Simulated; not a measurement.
# CoIr under changes of volume

One of the cells (12.708 Å³/atom); the others are scaled copies at fixed shape and fractional positions:

```
CELL_PARAMETERS angstrom
2.67464 0.00000 0.00000
-1.33732 2.31631 0.00000
0.00000 0.00000 4.10252
ATOMIC_POSITIONS crystal
Ir 0.66667 0.33333 0.50000
Co 0.00000 0.00000 0.00000
```

The cell comes from a database or a generator and needn't be the stable form of this composition.

- Program: an electronic-structure code
- Functional: PBE0
- Potentials or basis: built-in PAW
- Cutoff: 420 eV (not typed: the program's choice for these potentials)
- k mesh: 6 × 6 × 4
- Occupations: fermi-dirac, width 0.05 eV
- Spin: collinear spin, ferromagnetic start
- Starting moments: [0.6, 2.0] μB

```csv
volume (Å³/atom),energy over the lowest point (meV/atom),pressure (GPa),moment (μB per cell)
11.946,?,?,?
12.200,61.34,16.8,2.43
12.454,40.59,9.5,2.43
12.708,29.88,2.9,2.54
12.962,0.00,-0.2,3.01
13.471,17.09,-10.4,3.01
```

Problem. What does the run at 11.946 Å³/atom give?

Solution. Energy over the lowest point 94.46 meV/atom; pressure 25.1 GPa; moment 2.43 μB per cell.

The energies don't lie on one smooth curve, so no fit is given. 

Energies are extrapolated to zero smearing.

Caveats: all runs use coarse meshes; the magnetic or orbital state may not be the lowest; the PAW data sets come from PBE, with cores solved anew for the run's functional, which leaves a small shift of forces and pressure; the thresholds are loose for stress.

Run times: 6 timed runs behind this (PBE0 single point; inputs of 2 atoms) needed 84 s to 3.5 min of wall time each (median 93 s), on 2 threads of Intel Xeon at 2.7 GHz. Launch command: `dft run input.yaml --threads 2 --pin off --max-ram 5632MiB --backend cpu --events-out ev --progress --plain --runs-dir out`. The hosts were shared, and the program was a development build.
